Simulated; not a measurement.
# CoP: from a guess to a relaxed structure, part 3 of 3

The task: take a trial cell of CoP to zero force and stress.

DFT PBE, scalar-relativistic, plane waves, PAW. The steps go on from the part before.

## (4) Coarse relaxation, continued

The end of the coarse run is made exact in the group found at a tolerance of 0.06 Å and reduced to its primitive cell.

input.yaml reads:

```yaml
crystal:
  lattice:
    - [2.7463211298, 0.0, 0.0]
    - [0.0, 2.7463211298, 0.0]
    - [0.0, 0.0, 2.9316292665]
  atoms:
    - { symbol: Co, position: [0.0, 0.0, 0.0], spin: 0.47 }
    - { symbol: P, position: [0.5, 0.5, 0.5] }
basis:
  ecutwfc: 420
kpoints:
  mp_grid: { grid: [6, 6, 6] }
hamiltonian:
  xc: pbe
scf:
  occupations: { method: gaussian, width: 0.1 }
  lower_state_search: "off"
output:
  forces: true
  stress: true
  eigenvalues: true
  populations: true
magnetization:
  spin_polarized: true
relax:
  adjacent_minimum: "off"
  f_tol: 0.04
  max_steps: 70
  cell: { stress_tol: 0.4 }
```

Run with:

```console
$ dft run input.yaml --threads 1 --pin off --max-ram 2048MiB --backend cpu --events-out ev --progress --plain --runs-dir out
```

Standard output (excerpt; [...] marks lines left out):

```text
[...]
relax step   4: F+E_penalty+E_count = -5881.96701161 eV  Δ(F+E_penalty+E_count) = -1.709e-4 eV  max|allowed force component| = 1.085e-30 eV/Å  Δτ_max = 0.0000 Å  P = +0.029 GPa  Ω = 22.365 Å³  stress off target by 7.46e-2 GPa  SCF on the basis re-selected at this cell (its energy is not [...]
SCF converged after 5 iterations
Magnetization: 0.6175 μB (11.3088 up, 10.6912 down)
[...]
  cell:  # Å, volume = 22.3649 Å³
    - [2.741052311286143, -2.355580344858473e-35, 0.0]
    - [-2.355580344858473e-35, 2.741052311286143, 0.0]
    - [0.0, 0.0, 2.97668229766621]
  atoms:
    - { symbol: Co, position: [-9.861698090972284e-36, 1.0957442323302537e-36, 0.0] }
    - { symbol: P, position: [0.5, 0.5, 0.49999999999999994] }
--- Löwdin populations: 2 sites ---
  site symbol       q [e]    m [muB]
     0     Co     16.5889     0.6020
     1      P      5.0984     0.0432
  spilling = 0.014213 (of n_electrons = 22.000000)
```

It took 10 s on 1 thread of Arm Neoverse V1, shared host; peak memory 0.29 GiB.

Site by site:

| atom | moment in the atom's sphere (μB) | Löwdin electrons |
| --- | --- | --- |
| Co1 | 0.63 | 16.59 |
| P2 | 0.02 | 5.10 |

The Löwdin counts miss 0.31 of the 22 electrons, which the atomic orbitals do not span, so they are no charges.

## (5) Final relaxation

The end of the coarse run is made exact in the group found at a tolerance of 0.06 Å and reduced to its primitive cell.

input.yaml reads:

```yaml
crystal:
  lattice:
    - [2.7410523113, 0.0, 0.0]
    - [0.0, 2.7410523113, 0.0]
    - [0.0, 0.0, 2.9766822977]
  atoms:
    - { symbol: Co, position: [0.0, 0.0, 0.0], spin: 0.69 }
    - { symbol: P, position: [0.5, 0.5, 0.5] }
basis:
  ecutwfc: 420
kpoints:
  mp_grid: { grid: [20, 20, 18] }
hamiltonian:
  xc: pbe
scf:
  occupations: { method: gaussian, width: 0.1 }
output:
  forces: true
  stress: true
  eigenvalues: true
  populations: true
magnetization:
  spin_polarized: true
relax:
  adjacent_minimum: "off"
  f_tol: 0.01
  max_steps: 80
  cell: { stress_tol: 0.05 }
```

Run with:

```console
$ dft run input.yaml --threads 1 --pin off --max-ram 2048MiB --backend cpu --events-out ev --progress --plain --runs-dir out
```

Standard output:

```text
Warning: RAYON_NUM_THREADS=1 ignored (pool sized by the plan → 1); use --threads N
Engine: dft, aarch64-unknown-linux-gnu
Pseudopotentials: kind: paw
Pseudopotential: Co, paw, valence charge 17, recommended cutoff 420 eV (normal), Co.paw
Pseudopotential: P, paw, valence charge 5, recommended cutoff 420 eV (normal), P.paw
Functional definition: PBE
  parameter kappa = 0.804
  parameter beta = 0.06672455060314922
  exchange = pbe_x(kappa = kappa, mu = beta*pi^2/3)
  correlation = pbe_c(beta = beta)
Crystal: 2 atoms, lattice volume = 22.365 Å³
Basis set: ecut = 420 eV, 453 PW (Γ), exchange–correlation on 40×40×40 points (8 copies of the dense FFT grid, shifted against one another)
Bands: 16, of which v1, the nominal top of the filled ones, is band 11 counted from 1 (10 counted from 0)
Symmetry: 16 space group operations
Space group: P4/mmm (ITA 123), of the structure as read, at distance tolerance 2.8e-5 Å
Magnetic group: BNS 123.339 (UNI 999), of the structure as read, at distance tolerance 2.8e-5 Å
k-points: 660 of 7200
Non-local potential: Co, projectors of the file, l = 0: 3, l = 1: 2, l = 2: 3, l = 3: 1
Non-local potential: P, projectors of the file, l = 0: 2, l = 1: 2, l = 2: 2
PAW form: soft (Blöchl's): semilocal exchange-correlation on the pseudo side does not see the compensation charge
PAW one-centre angular grid: Co, 590 points (default); XC on 64 Gauss nodes
PAW one-centre angular grid: P, 110 points (default); XC on 64 Gauss nodes
Initial density: superposition of atomic densities (chi_scale 0.1, normalization cell)
Starting moments: Σ|m| = 0.69 μB on 1 of 2 sites
Initial wavefunctions: pseudopotential atomic-orbital guess
Functional: x = pbe(κ = 0.804, μ = 0.2195149727645171), c = pbe(β = 0.06672455060314922)
SCF iter   1: F=—  HF=-5880.736661 eV  |F-HF|=—  |Δ(HF+E_count)|=         —  Δρ=5.25e-2 (↑2.83e-2 ↓5.25e-2)  dr2=7.54e-1  dr2_m=5.07e-2  M=0.694 μB ∫|m|=0.746 μB  β_m=0.30  ethr=3.10e-3  ⟨swp⟩=4.3  Hψ=100930  notcnv=0
Mixer restart at iter 1: flushing history
preconditioner: auto → none  [metal: Δε(μ)=0.002 eV  Ē_g=9.556 eV  σ=0.100 eV  W_gap=0.01  n_scr=6 (ndim 8)  ℏωp=29.4 eV  f_vac=0.000  D(μ)=2.34/eV (n_scr^D=28)  sad-step TF]
SCF iter   2: F=—  HF=-5880.540228 eV  |F-HF|=—  |Δ(HF+E_count)|=   1.96e-1  Δρ=1.95e-2 (↑1.95e-2 ↓1.42e-2)  dr2=1.36e-1  dr2_m=2.47e-2  M=0.676 μB ∫|m|=0.739 μB  β_m=0.30  ethr=3.10e-3  ⟨swp⟩=2.2  Hψ=38291  notcnv=0  defer=613
SCF iter   3: F=—  HF=-5881.057124 eV  |F-HF|=—  |Δ(HF+E_count)|=         —  Δρ=1.62e-2 (↑1.62e-2 ↓1.06e-2)  dr2=7.80e-2  dr2_m=1.94e-2  M=0.691 μB ∫|m|=0.758 μB  β_m=0.30  ethr=6.17e-4  ⟨swp⟩=2.2  Hψ=32290  notcnv=0  defer=650
Mixer restart at iter 3: flushing history
SCF iter   4: F=—  HF=-5881.441254 eV  |F-HF|=—  |Δ(HF+E_count)|=   3.84e-1  Δρ=8.18e-3 (↑8.18e-3 ↓7.54e-3)  dr2=3.03e-2  dr2_m=5.58e-3  M=0.668 μB ∫|m|=0.737 μB  β_m=0.51  ethr=3.55e-4  ⟨swp⟩=2.4  Hψ=40507  notcnv=0  defer=684
SCF iter   5: F=—  HF=-5881.879738 eV  |F-HF|=—  |Δ(HF+E_count)|=   4.38e-1  Δρ=1.70e-2 (↑2.88e-3 ↓1.70e-2)  dr2=6.53e-2  dr2_m=1.32e-2  M=0.583 μB ∫|m|=0.649 μB  β_m=0.76  ethr=1.38e-4  ⟨swp⟩=2.0  Hψ=37073  notcnv=0  defer=691
SCF iter   6: F=—  HF=-5881.980394 eV  |F-HF|=—  |Δ(HF+E_count)|=   1.01e-1  Δρ=1.56e-2 (↑1.56e-2 ↓5.33e-3)  dr2=5.78e-2  dr2_m=5.83e-3  M=0.557 μB ∫|m|=0.622 μB  β_m=0.68  ethr=1.38e-4  ⟨swp⟩=2.0  Hψ=51075  notcnv=0  defer=715
SCF iter   7: F=—  HF=-5881.961369 eV  |F-HF|=—  |Δ(HF+E_count)|=   1.90e-2  Δρ=8.54e-3 (↑1.02e-3 ↓8.54e-3)  dr2=1.24e-2  dr2_m=3.72e-3  M=0.519 μB ∫|m|=0.578 μB  β_m=0.82  ethr=1.38e-4  ⟨swp⟩=2.5  Hψ=41177  notcnv=0  defer=719
SCF iter   8: F=—  HF=-5881.967817 eV  |F-HF|=—  |Δ(HF+E_count)|=   6.45e-3  Δρ=5.14e-3 (↑7.39e-4 ↓5.14e-3)  dr2=4.66e-3  dr2_m=1.52e-3  M=0.493 μB ∫|m|=0.549 μB  β_m=0.72  ethr=5.63e-5  ⟨swp⟩=1.8  Hψ=32649  notcnv=0  defer=716
SCF iter   9: F=—  HF=-5881.968590 eV  |F-HF|=—  |Δ(HF+E_count)|=   7.73e-4  Δρ=7.82e-4 (↑1.54e-4 ↓7.82e-4)  dr2=9.73e-5  dr2_m=3.70e-5  M=0.483 μB ∫|m|=0.535 μB  β_m=0.82  ethr=2.12e-5  ⟨swp⟩=1.9  Hψ=26296  notcnv=0  defer=720
SCF iter  10: F=—  HF=-5881.968614 eV  |F-HF|=—  |Δ(HF+E_count)|=   2.40e-5  Δρ=1.22e-4 (↑9.68e-5 ↓1.22e-4)  dr2=5.50e-7  dr2_m=2.08e-6  M=0.481 μB ∫|m|=0.532 μB  β_m=0.77  ethr=4.42e-7  ⟨swp⟩=2.2  Hψ=30987  notcnv=0  defer=720
SCF iter  11: F=—  HF=-5881.968613 eV  |F-HF|=—  |Δ(HF+E_count)|=   7.99e-7  Δρ=1.51e-4 (↑2.19e-5 ↓1.51e-4)  dr2=3.65e-6  dr2_m=1.36e-6  M=0.480 μB ∫|m|=0.532 μB  β_m=0.77  ethr=2.50e-9  ⟨swp⟩=2.0  Hψ=35587  notcnv=0  defer=720
SCF iter  12: F=—  HF=-5881.968614 eV  |F-HF|=—  |Δ(HF+E_count)|=   1.02e-6  Δρ=7.73e-6 (↑6.89e-6 ↓7.73e-6)  dr2=1.62e-9  dr2_m=9.98e-9  M=0.480 μB ∫|m|=0.531 μB  β_m=0.80  ethr=2.50e-9  ⟨swp⟩=2.1  Hψ=34429  notcnv=0  defer=720
SCF iter  13: F=-5881.968614 eV  HF=-5881.968614 eV  |F-HF|=9.74e-10  |Δ(HF+E_count)|=   2.44e-9  Δρ=2.13e-6 (↑1.34e-6 ↓2.13e-6)  dr2=1.21e-9  dr2_m=1.45e-10  M=0.480 μB ∫|m|=0.531 μB  ethr=7.38e-12  ⟨swp⟩=4.0  Hψ=70872  notcnv=0
SCF 1 converged in 13 iterations: F = -5881.968614 eV  dr2 = 1.21e-9
relax step   1: F+E_penalty+E_count = -5881.96861432 eV  Δ(F+E_penalty+E_count) = +0.000e0 eV  max|allowed force component| = 5.423e-31 eV/Å  Δτ_max = 0.0000 Å  P = -1.098 GPa  Ω = 22.365 Å³  (13 SCF iters, dr2 threshold 1.00e-7 eV, accepted)
[... 24 lines left out ...]
relax step   2: F+E_penalty+E_count = -5881.96901704 eV  Δ(F+E_penalty+E_count) = -4.027e-4 eV  max|allowed force component| = 2.465e-31 eV/Å  Δτ_max = 0.0000 Å  P = -0.584 GPa  Ω = 22.296 Å³  energy of the carried Pulay correction = +3.860e-5 eV  (17 SCF iters, dr2 threshold 2.00e-7 eV, accepted)
[... 14 lines left out ...]
relax step   3: F+E_penalty+E_count = -5881.96921449 eV  Δ(F+E_penalty+E_count) = -1.975e-4 eV  max|allowed force component| = 9.861e-31 eV/Å  Δτ_max = 0.0000 Å  P = +0.015 GPa  Ω = 22.216 Å³  energy of the carried Pulay correction = +8.340e-5 eV  (10 SCF iters, dr2 threshold 2.00e-7 eV, accepted)
[... 10 lines left out ...]
relax step   4: F+E_penalty+E_count = -5881.96922251 eV  Δ(F+E_penalty+E_count) = -8.023e-6 eV  max|allowed force component| = 5.128e-30 eV/Å  Δτ_max = 0.0000 Å  P = +0.019 GPa  Ω = 22.214 Å³  energy of the carried Pulay correction = +8.434e-5 eV  (6 SCF iters, dr2 threshold 1.52e-8 eV, accepted)
[... 12 lines left out ...]
relax step   5: F+E_penalty+E_count = -5881.96924242 eV  Δ(F+E_penalty+E_count) = -1.991e-5 eV  max|allowed force component| = 4.733e-30 eV/Å  Δτ_max = 0.0000 Å  P = +0.001 GPa  Ω = 22.211 Å³  energy of the carried Pulay correction = +8.623e-5 eV  (8 SCF iters, dr2 threshold 8.60e-9 eV, accepted)
[... 13 lines left out ...]
relax step   6: F+E_penalty+E_count = -5881.96916115 eV  Δ(F+E_penalty+E_count) = +8.127e-5 eV  max|allowed force component| = 2.761e-30 eV/Å  Δτ_max = 0.0000 Å  P = -0.005 GPa  Ω = 22.211 Å³  stress off target by 1.94e-2 GPa  SCF on the basis re-selected at this cell (its energy is not comparable with the rows above)  (9 SCF iters)
basis re-selected at this cell: Δ(F+E_penalty+E_count) = +8.127e-5 eV, ΔP = -0.006 GPa vs the last step (what re-selecting the basis moved, of the pressure what is left beyond the Pulay correction that the steps carried, after the strain that the cell walked since its last selection, with what the two solves' SCF thresholds leave and, on support functions, any second-order correction that the steps lacked; it is no measure of the basis error at this ecutwfc). This SCF's stress stands 1.94e-2 GPa from its target on what of the cell is left free (relax.cell.stress_tol is 5.00e-2 GPa) and its largest allowed force component is 2.76e-30 eV/Å (relax.f_tol is 1.00e-2 eV/Å): within both
SCF converged after 9 iterations
Magnetization: 0.4416 μB (11.2208 up, 10.7792 down)
Absolute magnetization: 0.4875 μB (∫|ρ↑−ρ↓|, with the PAW one-centre terms)
Spin contamination: 0.0064 ħ² per cell (⟨S²⟩ above its minimum at these occupations)
Per-site moments (μB) at R_I (Å): [(0.4526413184636825, 1.0055509485025236), (0.007145986061734104, 1.0055509485025236)]
Free energy (F): -5881.969161 eV
Harris-Foulkes:  -5881.969161 eV  (|F-HF|=9.09e-13)
Internal energy: -5881.957474 eV  (E = F + TS)
E sigma→0 (E₀):  -5881.963317 eV
Entropy (-TS):   -0.011688 eV (-5.844 meV/atom)
Fermi energy:    17.220453 eV
--- Per-component energies (eV) ---
  E_band       = -223.493786
  E_kinetic    = 528.688161
  E_local      = -3454.047071  (includes V_loc(G=0)·N_el)
  E_nonlocal   = 491.861246
  E_hartree    = 1489.650584
  E_xc         = -222.093564
  E_vxc        = -268.268732  (∫ρ·V_xc dr)
  E_paw        = -2087.183999  (= ΣΔE_a)
  E_vpaw       = -501.028570  (= ΣTr[D̂ρ^β])
  E_aug_tail   = 0.000085  (compensation charges beyond the density's cutoff)
  E_ewald      = -2628.832917
  E_smearing   = -0.011688  (= −TS)
  E_closure    = -0.000000  (closes the sum)
  Σ components = -5881.969161   (vs F -5881.969161, Δ=0.00e0)
--- Forces (eV/Å), atoms counted from 1 ---
  atom   1  Co    -0.00000000    -0.00000000     0.00000000
  atom   2  P      0.00000000     0.00000000     0.00000000
  max |Σ_I F_I| component: 3.94e-30 eV/Å
--- Stress (GPa, compression-positive) ---
        0.002235       0.000000       0.000000
        0.000000       0.002235       0.000000
        0.000000       0.000000      -0.019425
  P = ⅓ Tr σ = -0.0050 GPa (-0.050 kbar)
--- Band table (eV; the first three rows and the last of 1320) ---
  k-point 0 ↑: bands = ["-78.1359", "-41.4690", "-41.4690", "-41.3421", "1.4235", "13.4091", "13.4399", "15.7388", "15.7388", "15.9821", "16.3407", "18.5334", "18.5334", "23.4877", "24.3530", "25.9585"]
  k-point 1 ↑: bands = ["-78.1358", "-41.4689", "-41.4689", "-41.3430", "1.4706", "13.3074", "13.4243", "15.6732", "15.6732", "15.9849", "16.2170", "18.6418", "18.6418", "23.8369", "24.3300", "25.9846"]
  k-point 2 ↑: bands = ["-78.1357", "-41.4687", "-41.4687", "-41.3455", "1.6109", "12.8859", "13.4683", "15.5046", "15.5046", "15.9866", "15.9932", "18.9383", "18.9383", "24.2627", "24.7412", "26.0833"]
  k-point 659 ↓: bands = ["-77.5843", "-40.9552", "-40.9552", "-40.9213", "10.4605", "10.6088", "10.6088", "10.9114", "16.9184", "17.2645", "18.3882", "18.6637", "18.6637", "19.4939", "19.4939", "20.1071"]
--- Relaxed structure (5 steps of the walk, 5 accepted, 1 SCFs on fresh bases) ---
  F+E_penalty+E_count = -5881.96916115 eV   max|allowed force component| = 2.761e-30 eV/Å   (the final SCF, on the basis selected at the relaxed cell)
  cell:  # Å, volume = 22.2112 Å³
    - [2.7391059252914465, -2.3421360118225834e-35, 0.0]
    - [-2.3421360118225834e-35, 2.7391059252914465, 0.0]
    - [0.0, 0.0, 2.960423680200404]
  atoms:
    - { symbol: Co, position: [4.202708788361246e-37, 4.803095758127138e-37, 0.0] }
    - { symbol: P, position: [0.49999999999999994, 0.49999999999999994, 0.49999999999999994] }
--- Löwdin populations: 2 sites ---
  site symbol       q [e]    m [muB]
     0     Co     16.6075     0.4313
     1      P      5.0839     0.0287
  spilling = 0.014028 (of n_electrons = 22.000000)
```

Run time: 4.2 min. Hardware: 1 thread of Arm Neoverse V1, shared host; peak memory 0.69 GiB.

Step by step:

```csv
step,energy from step 1 (eV/cell),largest force component (eV/Å),pressure (GPa),volume (Å³)
1,0.0000,0.0000,-1.10,22.36
2,-0.0004,0.0000,-0.58,22.30
3,-0.0006,0.0000,0.01,22.22
4,-0.0006,0.0000,0.02,22.21
5,-0.0006,0.0000,0.00,22.21
6,-0.0005,0.0000,0.00,22.21
```

Step 1 is the start. Step 6 repeats the geometry before it on a plane-wave basis chosen anew for that cell, so its energy need not be comparable with the rows above.

|  | before | after | change |
| --- | --- | --- | --- |
| a (Å) | 2.741 | 2.739 | -0.1 % |
| b (Å) | 2.741 | 2.739 | -0.1 % |
| c (Å) | 2.977 | 2.960 | -0.5 % |
| volume (Å³/atom) | 11.18 | 11.11 | -0.7 % |
| shortest distance (Å) | 2.444 | 2.438 | -0.2 % |
| space group (0.01 Å) | P4/mmm | P4/mmm | same |

Forces and stress were held to the start's 16 operations: a distortion of lower symmetry was not tested.

By site:

| atom | moment in the atom's sphere (μB) | Löwdin electrons |
| --- | --- | --- |
| Co1 | 0.45 | 16.61 |
| P2 | 0.01 | 5.08 |

The Löwdin counts miss 0.31 of the 22 electrons, which the atomic orbitals do not span, so they are no charges.

## (6) Summary of results

The summary covers parts 1 to 3. Changes of volume or cell count from the first structure of part 1.

| quantity | value |
| --- | --- |
| symmetry at the end (tolerance 0.05 Å) | space group P4/mmm (No. 123) |
| conventional cell | a = 2.739 Å, b = 2.739 Å, c = 2.960 Å, α = 90.00°, β = 90.00°, γ = 90.00° |
| volume | 11.11 Å³/atom |
| energy over the elements, black P | -0.07 eV/atom |
| gap on the mesh | none (metal) |
| total moment | 0.44 μB/cell |

In words: The symmetry goes from space group Cmmm (No. 65) to space group P4/mmm (No. 123), and the volume per atom shrinks by 26.2 % from the first guess. A negative formation energy is needed for stability but isn't enough; other structures and compounds were not set against it here. No finished test with a distortion of lower symmetry is shown, so the end may be a saddle point. Other magnetic orders were not searched.
